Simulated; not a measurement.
# GaH2+ (singlet): one geometry, many settings

What do other methods and options give for GaH2+ (singlet) at this geometry, and how long do they take?

The runs use an electronic-structure code, Gaussian basis; the settings change from run to run.

33 further runs of the same task are left out: 6 for a known fault of the program, 11 that didn't finish, 16 set aside as unsound or not needed.

### 1 The geometry

The geometry is a PBE0/def2-TZVP stationary point (not a proven minimum) of the parent state, kept for this charge and spin. No spin-orbit coupling is included. The filled d shell of Ga may be among the frozen orbitals whatever the setting's name suggests; the logs give the count.

3 atoms, charge 1, spin multiplicity 1.

Atoms are counted from 1 here; the program's logs count them from 0.

Bond lengths: Ga1–H2 1.593 Å, Ga1–H3 1.593 Å. Angles: H2–Ga1–H3 120.5°.

Coordinates:

```xyz
3
GaH2
Ga    0.00000   -0.02223    0.00000
H     0.00000    0.76885   -1.38311
H     0.00000    0.76885    1.38311
```

### 2 CCSD on UHF/aug-cc-pVDZ

in.yaml reads:

```yaml
crystal:
  periodic: [false, false, false]
  atoms:
    - {symbol: Ga, position_ang: [0.000000, -0.022229, 0.000000]}
    - {symbol: H, position_ang: [0.000000, 0.768845, -1.383112]}
    - {symbol: H, position_ang: [0.000000, 0.768845, 1.383112]}
basis:
  gaussian: {orbitals: aug-cc-pVDZ}
total_charge: 1
magnetization: {spin_polarized: true, initial_magnetization: 0}
correlation: {method: ccsd, electrons: outside_noble_gas}
accuracy: high
output: {forces: true}
```

Started as:

```sh
dft run in.yaml --threads 1 --pin off --events-out ev --progress --plain --max-ram 2393MiB
```

Log, cut to the lines that bear on the results:

```text
Functional definition: HF
  name "HF"
  cite "Fock, Z. Phys. 61, 126 (1930) doi:10.1007/BF01340294"
  parent pbe
[...]
1034 factors; integrals over basis functions are off by at most 4.1e-9 eV
[...]
mean field -52355.98892830 eV, -1924.0471049513 hartree, gradient 3.8e-8 eV, S^2 0.000000; 2 other end points of the search recorded, 0 dependent functions left out
14 core orbitals not correlated: weight in the atoms' cores, before any rotation towards them, 0.999 or more for the frozen orbitals, at most 0.000 for the correlated occupied ones
reference -52355.98892830 eV, -1924.0471049513 hartree; 2, 2 occupied and 38, 38 virtual orbitals, 1034 factors
second order -1.46076385 eV of doubles, -0.00000000 eV of singles
cycle   1  -1.80553061 eV  change   -3.4e-1 eV  update   5.3e-2
[...]
cycle  19  -1.99260964 eV  change  -1.2e-11 eV  update  2.8e-10
[...]
Total energy: -52357.98153794 eV, -1924.1203320049 hartree
Atom 0 at     0.000000    -0.022229     0.000000 Å, force    -0.000000     2.172989    -0.000000 eV/Å
Atom 1 at     0.000000     0.768845    -1.383112 Å, force     0.000000    -1.086495    -0.355551 eV/Å
Atom 2 at     0.000000     0.768845     1.383112 Å, force    -0.000000    -1.086495     0.355551 eV/Å
Dipole moment:     0.000000    -0.283088     0.000000 e Å
```

Wall time 6 s (1 thread of Arm Neoverse V1, shared host).

From the report: ⟨S²⟩ of the determinant 0.000 (pure singlet: 0.00); correlation -1.9926 eV; T1 0.016; largest double amplitude 0.07.

### 3 HF/def2-TZVP

Changes to in.yaml since step 2:

```diff
@@ -7,7 +7,6 @@
 basis:
-  gaussian: {orbitals: aug-cc-pVDZ}
+  gaussian: {orbitals: def2-TZVP}
 total_charge: 1
 magnetization: {spin_polarized: true, initial_magnetization: 0}
-correlation: {method: ccsd, electrons: outside_noble_gas}
-accuracy: high
-output: {forces: true}
+hamiltonian: {xc: hf}
+output: {forces: true, orbitals: {seedname: orbitals}}
```

Same command.

Log, cut to the lines that bear on the results:

```text
Functional definition: HF
  name "HF"
  cite "Fock, Z. Phys. 61, 126 (1930) doi:10.1007/BF01340294"
  parent pbe
[...]
423 factors; integrals over basis functions are off by at most 7.7e-4 eV
[...]
mean field -52356.89294709 eV, -1924.0803270287 hartree, gradient 6.2e-6 eV, S^2 0.000000; 0 other end points of the search recorded, 0 dependent functions left out
[...]
reference -52356.89294709 eV, -1924.0803270287 hartree; 16, 16 occupied and 44, 44 virtual orbitals, 423 factors
Total energy: -52356.89294709 eV, -1924.0803270287 hartree
Atom 0 at     0.000000    -0.022229     0.000000 Å, force     0.000000     2.828282    -0.000000 eV/Å
Atom 1 at     0.000000     0.768845    -1.383112 Å, force     0.000000    -1.414141    -0.054367 eV/Å
Atom 2 at     0.000000     0.768845     1.383112 Å, force    -0.000000    -1.414141     0.054367 eV/Å
Dipole moment:    -0.000000    -0.352860     0.000000 e Å
```

It took 0.7 s on 1 thread of Arm Neoverse V1, shared host.

From the report: ⟨S²⟩ of the determinant 0.000 (pure singlet: 0.00).

### 4 MP2 on RHF/aug-cc-pVDZ

in.yaml reads:

```yaml
crystal:
  periodic: [false, false, false]
  atoms:
    - {symbol: Ga, position_ang: [0.000000, -0.022229, 0.000000]}
    - {symbol: H, position_ang: [0.000000, 0.768845, -1.383112]}
    - {symbol: H, position_ang: [0.000000, 0.768845, 1.383112]}
basis:
  gaussian: {orbitals: aug-cc-pVDZ}
total_charge: 1
magnetization: {spin_polarized: false}
correlation: {method: mp2, electrons: outside_noble_gas}
```

Launched as before.

Log:

```text
Functional definition: HF
  name "HF"
  cite "Fock, Z. Phys. 61, 126 (1930) doi:10.1007/BF01340294"
  parent pbe
  exchange = exact_x
  correlation = 0
576 factors; integrals over basis functions are off by at most 4.2e-4 eV
mean field evaluation 1: about -52355.6094 eV, gradient 8.2e0 eV
mean field evaluation 2: about -52355.6099 eV, gradient 8.2e0 eV
mean field evaluation 4: about -52355.9879 eV, gradient 4.1e-1 eV
mean field evaluation 8: about -52355.9889 eV, gradient 5.2e-5 eV
mean field -52355.98885615 eV, -1924.0471022995 hartree, gradient 5.2e-7 eV, S^2 0.000000; 0 other end points of the search recorded, 0 dependent functions left out
14 core orbitals not correlated: weight in the atoms' cores, before any rotation towards them, 0.999 or more for the frozen orbitals, at most 0.000 for the correlated occupied ones
reference -52355.98885615 eV, -1924.0471022995 hartree; 2, 2 occupied and 38, 38 virtual orbitals, 576 factors
second order -1.46075183 eV of doubles, -0.00000000 eV of singles
Total energy: -52357.44960797 eV, -1924.1007839391 hartree
```

It took 0.6 s on 1 thread of Arm Neoverse V1, shared host.

### 5 FCI/aug-cc-pVDZ

Changes to in.yaml since step 4:

```diff
@@ -9,3 +9,6 @@
 total_charge: 1
-magnetization: {spin_polarized: false}
-correlation: {method: mp2, electrons: outside_noble_gas}
+hamiltonian: {pseudopotentials: {relativity: scalar}}
+correlation: {method: fci, electrons: outside_noble_gas}
+accuracy: high
+scf: {lower_state_search: light}
+output: {forces: true}
```

The command is unchanged.

Log, cut to the lines that bear on the results:

```text
Functional definition: HF
  name "HF"
  cite "Fock, Z. Phys. 61, 126 (1930) doi:10.1007/BF01340294"
  parent pbe
[...]
1034 factors; integrals over basis functions are off by at most 4.1e-9 eV
[...]
mean field -52765.11531537 eV, -1939.0822223603 hartree, gradient 1.8e-8 eV, S^2 0.000000; 0 other end points of the search recorded, 0 dependent functions left out
14 core orbitals not correlated: weight in the atoms' cores, before any rotation towards them, 0.999 or more for the frozen orbitals, at most 0.001 for the correlated occupied ones
reference -52765.11531537 eV, -1939.0822223603 hartree; 2, 2 occupied and 38, 38 virtual orbitals, 1034 factors
state -52767.15026860 eV, -1939.1570055120 hartree
[...]
Total energy: -52767.15026860 eV, -1939.1570055120 hartree
Relativity: scalar
Atom 0 at     0.000000    -0.022229     0.000000 Å, force     0.000000     2.218525     0.000000 eV/Å
Atom 1 at     0.000000     0.768845    -1.383112 Å, force     0.000000    -1.109262    -0.317659 eV/Å
Atom 2 at     0.000000     0.768845     1.383112 Å, force    -0.000000    -1.109262     0.317659 eV/Å
Dipole moment:    -0.000000    -0.260723    -0.000000 e Å
```

Run time: 4 s. Hardware: 1 thread of Arm Neoverse V1, shared host.

From the report: 157,258 determinants, symmetry A1.

### 6 CCSDT on RHF/cc-pVTZ

in.yaml reads:

```yaml
crystal:
  periodic: [false, false, false]
  atoms:
    - {symbol: Ga, position_ang: [0.000000, -0.022229, 0.000000]}
    - {symbol: H, position_ang: [0.000000, 0.768845, -1.383112]}
    - {symbol: H, position_ang: [0.000000, 0.768845, 1.383112]}
basis:
  gaussian: {orbitals: cc-pVTZ}
total_charge: 1
magnetization: {spin_polarized: false}
correlation: {method: ccsdt, electrons: outside_noble_gas}
accuracy: high
output: {forces: true}
```

Same command.

Log, cut to the lines that bear on the results:

```text
Functional definition: HF
  name "HF"
  cite "Fock, Z. Phys. 61, 126 (1930) doi:10.1007/BF01340294"
  parent pbe
[...]
1058 factors; integrals over basis functions are off by at most 4.6e-9 eV
[...]
mean field -52357.93724170 eV, -1924.1187041478 hartree, gradient 1.7e-8 eV, S^2 0.000000; 0 other end points of the search recorded, 0 dependent functions left out
14 core orbitals not correlated: weight in the atoms' cores, before any rotation towards them, 0.999 or more for the frozen orbitals, at most 0.000 for the correlated occupied ones
reference -52357.93724170 eV, -1924.1187041478 hartree; 2, 2 occupied and 55, 55 virtual orbitals, 1058 factors
second order -1.67436715 eV of doubles, -0.00000000 eV of singles
cycle   1  -1.98872796 eV  change   -3.1e-1 eV  update   5.3e-2
[...]
cycle  21  -2.20533023 eV  change  -2.1e-10 eV  update  6.0e-11
[...]
Total energy: -52360.14257192 eV, -1924.1997485389 hartree
Atom 0 at     0.000000    -0.022229     0.000000 Å, force    -0.000000     2.156848     0.000000 eV/Å
Atom 1 at     0.000000     0.768845    -1.383112 Å, force    -0.000000    -1.078424    -0.347001 eV/Å
Atom 2 at     0.000000     0.768845     1.383112 Å, force     0.000000    -1.078424     0.347001 eV/Å
Dipole moment:    -0.000000    -0.287392    -0.000000 e Å
```

It took 43 s on 1 thread of Arm Neoverse V1, shared host; peak memory 0.39 GiB.

From the report: correlation -2.2053 eV; T1 0.015; largest double amplitude 0.07.

### 7 The runs in one table

Where basis and cores are those of an earlier FCI/aug-cc-pVDZ run (-52358.0153 eV), and the state is the same kind, the miss against it is given.

| level | correlated | functions | energy (eV) | from FCI (meV) | time |
| --- | --- | --- | --- | --- | --- |
| CCSD on UHF/aug-cc-pVDZ | outside noble gas | 54 | -52357.9815 | 33.8 | 6 s |
| HF/def2-TZVP |  | 60 | -52356.8929 |  | 0.7 s |
| MP2 on RHF/aug-cc-pVDZ | outside noble gas | 54 | -52357.4496 | 565.7 | 0.6 s |
| FCI/aug-cc-pVDZ (relativity set) | outside noble gas | 54 | -52767.1503 |  | 4 s |
| CCSDT on RHF/cc-pVTZ | outside noble gas | 71 | -52360.1426 |  | 43 s |

### 8 What came out

| quantity | value |
| --- | --- |
| runs | 5 |
| quickest | MP2 on RHF/aug-cc-pVDZ, 0.6 s |
| slowest | CCSDT on RHF/cc-pVTZ, 43 s |

In words: Total energies in different bases, with other cores or another treatment of relativity can't be set against each other. CCSDT on RHF/cc-pVTZ took 71 times as long as MP2 on RHF/aug-cc-pVDZ; the jobs differ in more than the method. Among the correlated runs with a miss given, it spans +34 to +566 meV.
